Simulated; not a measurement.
# Co2NiS4: further runs on the relaxed cell, part 2 of 2

Aim: for Co2NiS4, relax it again with other functionals.

DFT PBE, scalar-relativistic, plane waves, PAW. The steps go on from the part before. Steps at another level of theory say so in their titles or inputs.

## 3. The cell under PBE+D3(BJ)

input.yaml

```yaml
crystal:
  lattice:
    - [0.0, 4.6709585488, 4.6709585488]
    - [4.6709585488, 0.0, 4.6709585488]
    - [4.6709585488, 4.6709585488, 0.0]
  atoms:
    - { symbol: Co, position: [0.125, 0.625, 0.125] }
    - { symbol: Co, position: [0.125, 0.125, 0.625] }
    - { symbol: Co, position: [0.125, 0.125, 0.125] }
    - { symbol: Co, position: [0.625, 0.125, 0.125] }
    - { symbol: Ni, position: [0.75, 0.75, 0.75] }
    - { symbol: Ni, position: [0.5, 0.5, 0.5] }
    - { symbol: S, position: [0.8843275814, 0.3470172558, 0.8843275814] }
    - { symbol: S, position: [0.3656724186, 0.3656724186, 0.9029827442] }
    - { symbol: S, position: [0.3656724186, 0.3656724186, 0.3656724186] }
    - { symbol: S, position: [0.9029827442, 0.3656724186, 0.3656724186] }
    - { symbol: S, position: [0.8843275814, 0.8843275814, 0.8843275814] }
    - { symbol: S, position: [0.3470172558, 0.8843275814, 0.8843275814] }
    - { symbol: S, position: [0.3656724186, 0.9029827442, 0.3656724186] }
    - { symbol: S, position: [0.8843275814, 0.8843275814, 0.3470172558] }
basis:
  ecutwfc: 420
kpoints:
  mp_grid: { grid: [8, 8, 8] }
hamiltonian:
  xc: pbe
  dispersion: d3bj
scf:
  occupations: { method: gaussian, width: 0.1 }
output:
  forces: true
  stress: true
  eigenvalues: true
relax:
  adjacent_minimum: "off"
  f_tol: 0.005
  max_steps: 50
  cell: { stress_tol: 0.05 }
```

Command:

```sh
> dft run input.yaml --threads 4 --pin off --max-ram 10240MiB --backend cpu --events-out ev --progress --plain --runs-dir out
```

The program printed:

```text
Warning: RAYON_NUM_THREADS=4 ignored (pool sized by the plan → 4); use --threads N
Engine: dft, aarch64-unknown-linux-gnu
Pseudopotentials: kind: paw
Pseudopotential: Co, paw, valence charge 17, recommended cutoff 420 eV (normal), Co.paw
Pseudopotential: Ni, paw, valence charge 18, recommended cutoff 420 eV (normal), Ni.paw
Pseudopotential: S, paw, valence charge 6, recommended cutoff 420 eV (normal), S.paw
Functional definition: PBE
  parameter kappa = 0.804
  parameter beta = 0.06672455060314922
  exchange = pbe_x(kappa = kappa, mu = beta*pi^2/3)
  correlation = pbe_c(beta = beta)
Crystal: 14 atoms, lattice volume = 203.821 Å³
Basis set: ecut = 420 eV, 3943 PW (Γ), exchange–correlation on 90×90×90 points (8 copies of the dense FFT grid, shifted against one another)
Bands: 92, of which v1, the nominal top of the filled ones, is band 76 counted from 1 (75 counted from 0)
Symmetry: 48 space group operations
Space group: Fd-3m (ITA 227), of the structure as read, at distance tolerance 5.9e-5 Å
k-points: 29 of 512
Non-local potential: Co, projectors of the file, l = 0: 3, l = 1: 2, l = 2: 3, l = 3: 1
Non-local potential: Ni, projectors of the file, l = 0: 3, l = 1: 2, l = 2: 3, l = 3: 1
Non-local potential: S, projectors of the file, l = 0: 2, l = 1: 2, l = 2: 2
PAW form: soft (Blöchl's): semilocal exchange-correlation on the pseudo side does not see the compensation charge
PAW one-centre angular grid: Co, 590 points (default); XC on 64 Gauss nodes
PAW one-centre angular grid: Ni, 590 points (default); XC on 64 Gauss nodes
PAW one-centre angular grid: S, 110 points (default); XC on 64 Gauss nodes
Initial density: superposition of atomic densities (neutral atoms: chi_scale 0, normalization atom), corrected by the library's trained network
Initial wavefunctions: pseudopotential atomic-orbital guess
Functional: x = pbe(κ = 0.804, μ = 0.2195149727645171), c = pbe(β = 0.06672455060314922)
SCF iter   1: F=—  HF=-39412.656654 eV  |F-HF|=—  |Δ(HF+E_count)|=         —  Δρ=1.19e-2  dr2=2.85e-1  ethr=1.77e-3  ⟨swp⟩=6.1  Hψ=10291  notcnv=0  defer=33
preconditioner: auto → Kerker (q_TF=auto, 2.598 Å⁻¹)  [metal: Δε(μ)=0.009 eV  Ē_g=7.738 eV  σ=0.100 eV  W_gap=0.05  n_scr=58 (ndim 8)  ℏωp=26.5 eV  f_vac=0.002  D(μ)=6.15/eV (n_scr^D=58)]
SCF iter   2: F=—  HF=-39412.645128 eV  |F-HF|=—  |Δ(HF+E_count)|=   1.15e-2  Δρ=5.13e-3  dr2=6.90e-2  ethr=1.87e-4  ⟨swp⟩=1.0  Hψ=3074  notcnv=0  defer=37
SCF iter   3: F=—  HF=-39412.642047 eV  |F-HF|=—  |Δ(HF+E_count)|=   3.08e-3  Δρ=9.67e-4  dr2=3.29e-3  ethr=4.54e-5  ⟨swp⟩=1.1  Hψ=2463  notcnv=0  defer=37
SCF iter   4: F=—  HF=-39412.641977 eV  |F-HF|=—  |Δ(HF+E_count)|=   7.04e-5  Δρ=2.86e-4  dr2=1.46e-4  ethr=2.17e-6  ⟨swp⟩=2.6  Hψ=3684  notcnv=0  defer=37
SCF iter   5: F=—  HF=-39412.641992 eV  |F-HF|=—  |Δ(HF+E_count)|=   1.55e-5  Δρ=1.61e-4  dr2=3.39e-5  ethr=9.63e-8  ⟨swp⟩=2.0  Hψ=4405  notcnv=0  defer=37
SCF iter   6: F=—  HF=-39412.641864 eV  |F-HF|=—  |Δ(HF+E_count)|=   1.28e-4  Δρ=5.93e-5  dr2=8.63e-6  ethr=2.23e-8  ⟨swp⟩=2.0  Hψ=3769  notcnv=0  defer=37
SCF iter   7: F=—  HF=-39412.641864 eV  |F-HF|=—  |Δ(HF+E_count)|=   2.35e-7  Δρ=1.25e-5  dr2=3.16e-7  ethr=5.67e-9  ⟨swp⟩=1.2  Hψ=2469  notcnv=0  defer=37
SCF iter   8: F=-39412.641864 eV  HF=-39412.641864 eV  |F-HF|=1.48e-9  |Δ(HF+E_count)|=   4.91e-8  Δρ=4.34e-6  dr2=3.41e-8  ethr=6.58e-11  ⟨swp⟩=10.4  Hψ=12769  notcnv=0
WARN: dispersion: an atom stands within reach of a switch of its C6 between two reference coordination numbers of its element: through that C6 alone, e_disp changes by 0.025 eV or more while the distances to its neighbours run over a stretch of 0.05 Å that contains this geometry (sites counted from 0 in the run's list of atoms or, in a supercell that it derives, in that cell's: here a list of 14) — site 4 (Ni): coordination number 4.099 (about 4.03 to 4.17 with every neighbour 0.05 Å farther or nearer), switch near 4.043 between the references 6.292 (weight 0.88) and 1.794 (weight 0.12), e_disp changing by some 0.05 eV; site 5 (Ni): coordination number 4.099 (about 4.03 to 4.17 with every neighbour 0.05 Å farther or nearer), switch near 4.043 between the references 6.292 (weight 0.88) and 1.794 (weight 0.12), e_disp changing by some 0.05 eV; some 0.09 eV in sum. This is how the published method behaves, and the energy and the forces stay consistent. Where you compare this geometry's total energy with another's, compare their components.e_disp too, and, where the geometries are yours to choose, keep both on one side of the switch, which a site's coordination number tells: a relaxation that ends in reach of it can search the other side under relax.adjacent_minimum: search, except where no move that the cell, the constraints and the symmetry allow carries the atom there
SCF 1 converged in 8 iterations: F = -39412.641864 eV  dr2 = 3.41e-8
relax step   1: F+E_penalty+E_count = -39412.64186437 eV  Δ(F+E_penalty+E_count) = +0.000e0 eV  max|allowed force component| = 3.849e-2 eV/Å  Δτ_max = 0.0000 Å  P = -3.562 GPa  Ω = 203.821 Å³  (8 SCF iters, dr2 threshold 1.00e-7 eV, accepted)
[... 15 lines left out ...]
relax step   2: F+E_penalty+E_count = -39412.69547121 eV  Δ(F+E_penalty+E_count) = -5.361e-2 eV  max|allowed force component| = 1.223e-2 eV/Å  Δτ_max = 0.0005 Å  P = -1.912 GPa  Ω = 200.760 Å³  energy of the carried Pulay correction = +9.589e-4 eV  (7 SCF iters, dr2 threshold 1.40e-6 eV, accepted)
[... 11 lines left out ...]
relax step   3: F+E_penalty+E_count = -39412.71565907 eV  Δ(F+E_penalty+E_count) = -2.019e-2 eV  max|allowed force component| = 2.671e-2 eV/Å  Δτ_max = 0.0086 Å  P = +0.448 GPa  Ω = 196.753 Å³  energy of the carried Pulay correction = +2.236e-3 eV  (7 SCF iters, dr2 threshold 1.40e-6 eV, accepted)
[... 10 lines left out ...]
relax step   4: F+E_penalty+E_count = -39412.71699414 eV  Δ(F+E_penalty+E_count) = -1.335e-3 eV  max|allowed force component| = 2.876e-3 eV/Å  Δτ_max = 0.0034 Å  P = -0.040 GPa  Ω = 197.589 Å³  energy of the carried Pulay correction = +1.968e-3 eV  (6 SCF iters, dr2 threshold 5.02e-7 eV, accepted)
[... 11 lines left out ...]
relax step   5: F+E_penalty+E_count = -39412.71519448 eV  Δ(F+E_penalty+E_count) = +1.800e-3 eV  max|allowed force component| = 2.882e-3 eV/Å  Δτ_max = 0.0000 Å  P = -0.045 GPa  Ω = 197.589 Å³  stress off target by 4.48e-2 GPa  SCF on the basis re-selected at this cell (its energy is not comparable with the rows above)  (8 SCF iters)
basis re-selected at this cell: Δ(F+E_penalty+E_count) = +1.800e-3 eV, ΔP = -0.004 GPa vs the last step (what re-selecting the basis moved, of the pressure what is left beyond the Pulay correction that the steps carried, after the strain that the cell walked since its last selection, with what the two solves' SCF thresholds leave and, on support functions, any second-order correction that the steps lacked; it is no measure of the basis error at this ecutwfc). This SCF's stress stands 4.48e-2 GPa from its target on what of the cell is left free (relax.cell.stress_tol is 5.00e-2 GPa) and its largest allowed force component is 2.88e-3 eV/Å (relax.f_tol is 5.00e-3 eV/Å): within both
SCF converged after 8 iterations
Free energy (F): -39412.715194 eV
Harris-Foulkes:  -39412.715194 eV  (|F-HF|=7.28e-12)
Internal energy: -39412.686165 eV  (E = F + TS)
E sigma→0 (E₀):  -39412.700680 eV
Entropy (-TS):   -0.029029 eV (-2.074 meV/atom)
Fermi energy:    11.705419 eV
--- Per-component energies (eV) ---
  E_band       = -2046.040831
  E_kinetic    = 3257.158863
  E_local      = -25729.876506  (includes V_loc(G=0)·N_el)
  E_nonlocal   = 3316.057553
  E_hartree    = 10952.658357
  E_xc         = -1589.900806
  E_vxc        = -1749.922071  (∫ρ·V_xc dr)
  E_paw        = -14122.727585  (= ΣΔE_a)
  E_vpaw       = -3044.776595  (= ΣTr[D̂ρ^β])
  E_aug_tail   = 0.001448  (compensation charges beyond the density's cutoff)
  E_ewald      = -15490.524607
  E_disp       = -5.532883  (pairwise vdW)
  E_smearing   = -0.029029  (= −TS)
  E_closure    = 0.000000  (closes the sum)
  Σ components = -39412.715194   (vs F -39412.715194, Δ=0.00e0)
--- Forces (eV/Å), atoms counted from 1 ---
  atom   1  Co    -0.00000000     0.00000000     0.00000000
  atom   2  Co    -0.00000000     0.00000000     0.00000000
  atom   3  Co    -0.00000000    -0.00000000    -0.00000000
  atom   4  Co    -0.00000000     0.00000000     0.00000000
  atom   5  Ni     0.00000000    -0.00000000    -0.00000000
  atom   6  Ni    -0.00000000     0.00000000     0.00000000
  atom   7  S      0.00288174    -0.00288174     0.00288174
  atom   8  S     -0.00288174    -0.00288174     0.00288174
  atom   9  S      0.00288174     0.00288174     0.00288174
  atom  10  S      0.00288174    -0.00288174    -0.00288174
  atom  11  S     -0.00288174    -0.00288174    -0.00288174
  atom  12  S     -0.00288174     0.00288174     0.00288174
  atom  13  S     -0.00288174     0.00288174    -0.00288174
  atom  14  S      0.00288174     0.00288174    -0.00288174
  max |Σ_I F_I| component: 1.91e-17 eV/Å
--- Stress (GPa, compression-positive) ---
       -0.044783      -0.000000       0.000000
       -0.000000      -0.044783       0.000000
        0.000000       0.000000      -0.044783
  P = ⅓ Tr σ = -0.0448 GPa (-0.448 kbar)
--- Band table (eV; the first three rows and the last of 29) ---
  k-point 0: bands = ["-91.6765", "-91.6765", "-83.2890", "-83.2880", "-83.2880", "-83.2880", "-52.0839", "-52.0839", "-52.0839", "-52.0838", "-52.0838", "-52.0838", "-46.6435", "-46.6435", "-46.6435", "-46.6435", "-46.6435", "-46.6390", "-46.6390", "-46.6390", "-46.5041", "-46.4911", "-46.4911", "-46.4911", "-4.0616", "-1.9999", "-1.6107", "-1.6107", "-1.6107", "-1.3329", "-1.3329", "-1.3329", "3.8179", "4.5347", "4.5347", "4.5347", "4.9002", "5.4883", "5.4883", "7.2914", "7.2914", "7.3639", "7.3639", "7.3639", "7.8204", "7.8204", "7.8204", "7.8774", "7.8774", "7.8774", "9.2039", "9.2039", "9.2039", "9.2466", "9.2466", "9.6170", "9.6170", "9.6170", "9.8759", "9.9189", "9.9189", "10.0261", "10.0261", "10.0261", "10.1139", "10.1139", "10.5165", "10.5165", "10.5165", "10.6106", "10.6106", "10.6106", "10.7918", "10.7918", "10.7918", "12.4843", "12.4843", "12.4843", "13.7956", "13.7956", "13.7956", "14.1682", "14.1682", "14.1682", "14.2138", "14.2138", "16.0179", "16.0179", "16.0179", "16.7265", "17.5656", "17.5656"]
[... 3 lines left out ...]
--- Relaxed structure (4 steps of the walk, 4 accepted, 1 SCFs on fresh bases) ---
  F+E_penalty+E_count = -39412.71519448 eV   max|allowed force component| = 2.882e-3 eV/Å   (the final SCF, on the basis selected at the relaxed cell)
  cell:  # Å, volume = 197.5889 Å³
    - [2.5476860164477963e-35, 4.622860795930171, 4.622860795930171]
    - [4.622860795930171, -2.3884556404197962e-35, 4.622860795930171]
    - [4.622860795930171, 4.622860795930171, -6.353292003516687e-34]
  atoms:
    - { symbol: Co, position: [0.125, 0.6250000000000001, 0.12499999999999994] }
    - { symbol: Co, position: [0.125, 0.125, 0.6250000000000001] }
    - { symbol: Co, position: [0.125, 0.125, 0.125] }
    - { symbol: Co, position: [0.6250000000000001, 0.125, 0.12499999999999994] }
    - { symbol: Ni, position: [0.75, 0.75, 0.75] }
    - { symbol: Ni, position: [0.5, 0.5, 0.5] }
    - { symbol: S, position: [0.8839772145023723, 0.3480683564928828, 0.8839772145023724] }
    - { symbol: S, position: [0.3660227854976276, 0.3660227854976276, 0.9019316435071172] }
    - { symbol: S, position: [0.3660227854976276, 0.3660227854976276, 0.3660227854976276] }
    - { symbol: S, position: [0.9019316435071172, 0.3660227854976276, 0.36602278549762757] }
    - { symbol: S, position: [0.8839772145023723, 0.8839772145023723, 0.8839772145023723] }
    - { symbol: S, position: [0.3480683564928828, 0.8839772145023723, 0.8839772145023724] }
    - { symbol: S, position: [0.3660227854976276, 0.9019316435071172, 0.36602278549762757] }
    - { symbol: S, position: [0.8839772145023723, 0.8839772145023723, 0.3480683564928828] }
```

Wall time 56 s (4 threads of Arm Neoverse V2, shared host); peak memory 0.99 GiB.

The steps of the relaxation:

```csv
step,E - E(step 1) (eV/cell),largest force component (eV/Å),pressure (GPa),volume (Å³)
1,0.0000,0.0385,-3.56,203.82
2,-0.0536,0.0122,-1.91,200.76
3,-0.0738,0.0267,0.45,196.75
4,-0.0751,0.0029,-0.04,197.59
5,-0.0733,0.0029,-0.04,197.59
```

Step 1 is the start. Step 5 repeats the geometry before it on a plane-wave basis chosen anew for that cell, so its energy need not be comparable with the rows above.

|  | before | after | change |
| --- | --- | --- | --- |
| a (Å) | 6.606 | 6.538 | -1.0 % |
| b (Å) | 6.606 | 6.538 | -1.0 % |
| c (Å) | 6.606 | 6.538 | -1.0 % |
| volume (Å³/atom) | 14.56 | 14.11 | -3.1 % |
| shortest distance (Å) | 2.174 | 2.146 | -1.3 % |
| space group (0.01 Å) | Fd-3m | Fd-3m | same |

The run keeps the 48 symmetry operations of the start, so it could not have lowered the symmetry.

## 4. One structure, several functionals

Lengths are those of the vectors of the cell that was run.

| functional | a (Å) | b (Å) | c (Å) | volume (Å³/atom) | against the listed cell | gap on the mesh (eV) |
| --- | --- | --- | --- | --- | --- | --- |
| PBE | 6.606 | 6.606 | 6.606 | 14.56 | +1.6 % | 0.00 |
| LDA | 6.445 | 6.445 | 6.445 | 13.52 | -5.6 % | 0.00 |
| PBE+D3(BJ) | 6.538 | 6.538 | 6.538 | 14.11 | -1.5 % | 0.00 |

## 5. Reading

What follows sums up all 2 parts.

The volumes rise in the order LDA, PBE+D3(BJ), PBE, over 7.7 %. Near these geometries the D3 coefficients change with coordination, as the log warns; steps in energy, slope or pressure can stem from that. The final runs have no spin polarisation, so no magnetic state was tried and one may lie lower.
